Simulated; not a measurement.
# Gd (Fm-3m): seeking the equilibrium cell, part 2 of 2

Where does the pressure of Gd (Fm-3m) vanish? The run doesn't test whether this is the element's stable form.

DFT r²SCAN, scalar-relativistic, plane waves, PAW.

**6. Next volume, run 5**

Contents of input.yaml:

```yaml
crystal:
  lattice:
    - [0.0, 2.5520576886, 2.5520576886]
    - [2.5520576886, 0.0, 2.5520576886]
    - [2.5520576886, 2.5520576886, 0.0]
  atoms:
    - { symbol: Gd, position: [0.0, 0.0, 0.0], spin: 8.43 }
basis:
  ecutwfc: 500
  ecutrho_ratio: 4
kpoints:
  mp_grid: { grid: [16, 16, 16] }
hamiltonian:
  xc: r2scan
scf:
  occupations: { method: gaussian, width: 0.05 }
output:
  forces: true
  stress: true
  eigenvalues: true
  populations: true
magnetization:
  spin_polarized: true
```

Run with:

```sh
$ dft run input.yaml --threads 2 --pin off --max-ram 5120MiB --backend cpu --events-out ev --progress --plain --runs-dir out
```

Standard output, shortened:

```text
Warning: where an SCF of this run starts from atoms to list the orders of its open shells, Gd (site 0, from 0) starts with 6.64 μB on its 4f shell and 0.64 μB on its 5d shell, in the place of the 8.43 μB that the deck gives it: its open shells can hold no more by Hund's first rule. To [...]
Warning: RAYON_NUM_THREADS=2 ignored (pool sized by the plan → 2); use --threads N
Gd: projections on atomic orbitals take those of the free atom [Kr 4d10] 4f7 5s2 5p6 5d1 6s2, of charge +0.00 (hamiltonian.pseudopotentials.projection_atoms); the dataset's partial waves leave at most 2.5e-4 of an orbital's norm unspanned inside its sphere
[...]
Pseudopotentials: kind: paw
Pseudopotential: Gd, paw, valence charge 18, recommended cutoff 500 eV (meta_gga), Gd.paw
Functional definition: r2SCAN
[...]
Crystal: 1 atoms, lattice volume = 33.243 Å³
Basis set: ecut = 500 eV, 869 PW (Γ), exchange–correlation on 108×108×108 points (64 copies of the dense FFT grid, shifted against one another)
[...]
SCF converged after 18 iterations
Magnetization: 8.0571 μB (13.0286 up, 4.9714 down)
Absolute magnetization: 8.0626 μB (∫|ρ↑−ρ↓|, with the PAW one-centre terms)
Spin contamination: 0.0283 ħ² per cell (⟨S²⟩ above its minimum at these occupations)
Per-site moments (μB) at R_I (Å): [(7.664393408900742, 1.4887762705103693)]
Free energy (F): -9346.165233 eV
[...]
E sigma→0 (E₀):  -9346.164636 eV
Entropy (-TS):   -0.001193 eV (-1.193 meV/atom)
Fermi energy:    12.226603 eV
[...]
--- Forces (eV/Å), atoms counted from 1 ---
  atom   1  Gd     0.00000000    -0.00000000     0.00000000
[...]
--- Stress (GPa, compression-positive) ---
        1.466100      -0.000000       0.000000
       -0.000000       1.466100       0.000000
       -0.000000      -0.000000       1.466100
  P = ⅓ Tr σ = 1.4661 GPa (14.661 kbar)
--- Band table (eV; the first three rows and the last of 290) ---
  k-point 0 ↑: bands = ["-34.9547", "-11.3464", "-11.3464", "-11.3464", "6.4959", "6.5900", "6.6138", "6.6138", "6.6138", "6.7056", "6.7056", "6.7056", "13.3810", "13.3810", "13.3810", "15.9219", "15.9219", "20.8421"]
[...]
--- Löwdin populations: 1 site ---
  site symbol       q [e]    m [muB]
     0     Gd     17.9344     8.0293
  spilling = 0.003642 (of n_electrons = 18.000000)
```

It took 24 s on 2 threads of Arm Neoverse V1, shared host; peak memory 0.56 GiB.

Read off: volume 33.243 Å³/atom, pressure 1.47 GPa, metallic, moments in the atoms' spheres Gd 7.66 μB.

**7. Volume adjusted, run 6**

Edit input.yaml of step 6 so:

```diff
@@ -2,5 +2,5 @@
   lattice:
-    - [0.0, 2.5520576886, 2.5520576886]
-    - [2.5520576886, 0.0, 2.5520576886]
-    - [2.5520576886, 2.5520576886, 0.0]
+    - [0.0, 2.5870188237, 2.5870188237]
+    - [2.5870188237, 0.0, 2.5870188237]
+    - [2.5870188237, 2.5870188237, 0.0]
   atoms:
```

Run with:

```sh
$ dft run input.yaml --threads 2 --pin off --max-ram 5120MiB --backend cpu --events-out ev --progress --plain --runs-dir out
```

Standard output, shortened:

```text
Warning: where an SCF of this run starts from atoms to list the orders of its open shells, Gd (site 0, from 0) starts with 6.64 μB on its 4f shell and 0.64 μB on its 5d shell, in the place of the 8.43 μB that the deck gives it: its open shells can hold no more by Hund's first rule. To [...]
Warning: RAYON_NUM_THREADS=2 ignored (pool sized by the plan → 2); use --threads N
Gd: projections on atomic orbitals take those of the free atom [Kr 4d10] 4f7 5s2 5p6 5d1 6s2, of charge +0.00 (hamiltonian.pseudopotentials.projection_atoms); the dataset's partial waves leave at most 2.5e-4 of an orbital's norm unspanned inside its sphere
[...]
[... 3 set-up lines as earlier in the session ...]
[...]
Crystal: 1 atoms, lattice volume = 34.628 Å³
Basis set: ecut = 500 eV, 893 PW (Γ), exchange–correlation on 108×108×108 points (64 copies of the dense FFT grid, shifted against one another)
[...]
SCF converged after 17 iterations
Magnetization: 8.0632 μB (13.0316 up, 4.9684 down)
Absolute magnetization: 8.0698 μB (∫|ρ↑−ρ↓|, with the PAW one-centre terms)
Spin contamination: 0.0302 ħ² per cell (⟨S²⟩ above its minimum at these occupations)
Per-site moments (μB) at R_I (Å): [(7.672086308432933, 1.5091713064688002)]
Free energy (F): -9346.171063 eV
[...]
E sigma→0 (E₀):  -9346.170420 eV
Entropy (-TS):   -0.001285 eV (-1.285 meV/atom)
Fermi energy:    11.629448 eV
[...]
--- Forces (eV/Å), atoms counted from 1 ---
  atom   1  Gd     0.00000000     0.00000000     0.00000000
[...]
--- Stress (GPa, compression-positive) ---
       -0.076903       0.000000       0.000000
        0.000000      -0.076903       0.000000
       -0.000000      -0.000000      -0.076903
  P = ⅓ Tr σ = -0.0769 GPa (-0.769 kbar)
--- Band table (eV; the first three rows and the last of 290) ---
  k-point 0 ↑: bands = ["-35.6062", "-12.0285", "-12.0285", "-12.0285", "5.8489", "5.9562", "5.9562", "5.9562", "6.0371", "6.0371", "6.0371", "6.0947", "12.7807", "12.7807", "12.7807", "15.2182", "15.2182", "20.1515"]
[...]
--- Löwdin populations: 1 site ---
  site symbol       q [e]    m [muB]
     0     Gd     17.9254     8.0294
  spilling = 0.004147 (of n_electrons = 18.000000)
```

Wall time 24 s (2 threads of Arm Neoverse V1, shared host); peak memory 0.57 GiB.

This gives: volume 34.628 Å³/atom, pressure -0.08 GPa, metallic, moments in the atoms' spheres Gd 7.67 μB.

**8. Volume adjusted, run 7**

Contents of input.yaml:

```yaml
crystal:
  lattice:
    - [0.0, 2.5851033483, 2.5851033483]
    - [2.5851033483, 0.0, 2.5851033483]
    - [2.5851033483, 2.5851033483, 0.0]
  atoms:
    - { symbol: Gd, position: [0.0, 0.0, 0.0], spin: 8.44 }
basis:
  ecutwfc: 500
  ecutrho_ratio: 4
kpoints:
  mp_grid: { grid: [16, 16, 16] }
hamiltonian:
  xc: r2scan
scf:
  occupations: { method: gaussian, width: 0.05 }
output:
  forces: true
  stress: true
  eigenvalues: true
  populations: true
magnetization:
  spin_polarized: true
```

Run with:

```sh
$ dft run input.yaml --threads 2 --pin off --max-ram 5120MiB --backend cpu --events-out ev --progress --plain --runs-dir out
```

Standard output, shortened:

```text
Warning: where an SCF of this run starts from atoms to list the orders of its open shells, Gd (site 0, from 0) starts with 6.64 μB on its 4f shell and 0.64 μB on its 5d shell, in the place of the 8.44 μB that the deck gives it: its open shells can hold no more by Hund's first rule. To [...]
Warning: RAYON_NUM_THREADS=2 ignored (pool sized by the plan → 2); use --threads N
Gd: projections on atomic orbitals take those of the free atom [Kr 4d10] 4f7 5s2 5p6 5d1 6s2, of charge +0.00 (hamiltonian.pseudopotentials.projection_atoms); the dataset's partial waves leave at most 2.5e-4 of an orbital's norm unspanned inside its sphere
[...]
[... 3 set-up lines as earlier in the session ...]
[...]
Crystal: 1 atoms, lattice volume = 34.551 Å³
Basis set: ecut = 500 eV, 893 PW (Γ), exchange–correlation on 108×108×108 points (64 copies of the dense FFT grid, shifted against one another)
[...]
SCF converged after 17 iterations
Magnetization: 8.0625 μB (13.0313 up, 4.9687 down)
Absolute magnetization: 8.0691 μB (∫|ρ↑−ρ↓|, with the PAW one-centre terms)
Spin contamination: 0.0301 ħ² per cell (⟨S²⟩ above its minimum at these occupations)
Per-site moments (μB) at R_I (Å): [(7.671482313342307, 1.508053888812058)]
Free energy (F): -9346.171082 eV
[...]
E sigma→0 (E₀):  -9346.170450 eV
Entropy (-TS):   -0.001264 eV (-1.264 meV/atom)
Fermi energy:    11.661450 eV
[...]
--- Forces (eV/Å), atoms counted from 1 ---
  atom   1  Gd    -0.00000000    -0.00000000     0.00000000
[...]
--- Stress (GPa, compression-positive) ---
        0.002003       0.000000       0.000000
        0.000000       0.002003      -0.000000
        0.000000       0.000000       0.002003
  P = ⅓ Tr σ = 0.0020 GPa (0.020 kbar)
--- Band table (eV; the first three rows and the last of 290) ---
  k-point 0 ↑: bands = ["-35.5712", "-11.9919", "-11.9919", "-11.9919", "5.8837", "5.9916", "5.9916", "5.9916", "6.0731", "6.0731", "6.0731", "6.1212", "12.8129", "12.8129", "12.8129", "15.2560", "15.2560", "20.1884"]
[...]
--- Löwdin populations: 1 site ---
  site symbol       q [e]    m [muB]
     0     Gd     17.9259     8.0290
  spilling = 0.004116 (of n_electrons = 18.000000)
```

Run time: 24 s. Hardware: 2 threads of Arm Neoverse V1, shared host; peak memory 0.57 GiB.

In short: volume 34.551 Å³/atom, pressure 0.00 GPa, a metal on this mesh, moments in the atoms' spheres Gd 7.67 μB.

**9. The runs together**

```
run  functional  volume (Å³/atom)  pressure (GPa)  energy from the first of its functional (meV/atom)    k mesh
  1         PBE            34.580           -1.57                                                 0.0     6×6×6
  2         PBE            34.218           -1.28                                                -3.3     6×6×6
  3         PBE            32.805            0.00                                                -8.9     6×6×6
  4      r2SCAN            32.805            2.00                                                 0.0  16×16×16
  5      r2SCAN            33.243            1.47                                                -4.7  16×16×16
  6      r2SCAN            34.628           -0.08                                               -10.5  16×16×16
  7      r2SCAN            34.551            0.00                                               -10.6  16×16×16
```

The functional changes along the chain: a cheaper one finds the volume first.

**10. Results**

The summary covers parts 1 to 2. Changes of volume or cell count from the first structure of part 1.

```
              quantity                                                                      value
                volume                                                             34.551 Å³/atom
              pressure                                                                   0.00 GPa
     conventional cell  a = 5.170 Å, b = 5.170 Å, c = 5.170 Å, α = 90.00°, β = 90.00°, γ = 90.00°
       gap on the mesh                                                               none (metal)
moments in the spheres                                                                 Gd 7.67 μB
```

**Reading.** The volume went from 34.58 to 34.55 Å³/atom (-0.1 %), where 0.00 GPa is left. Only the order of the starting moments is followed; others weren't tried in this session. No U acts on the 4f shell, so its levels can lie too near the Fermi level. Spin–orbit coupling is left out, though the cell holds Gd; it splits the 4f levels.
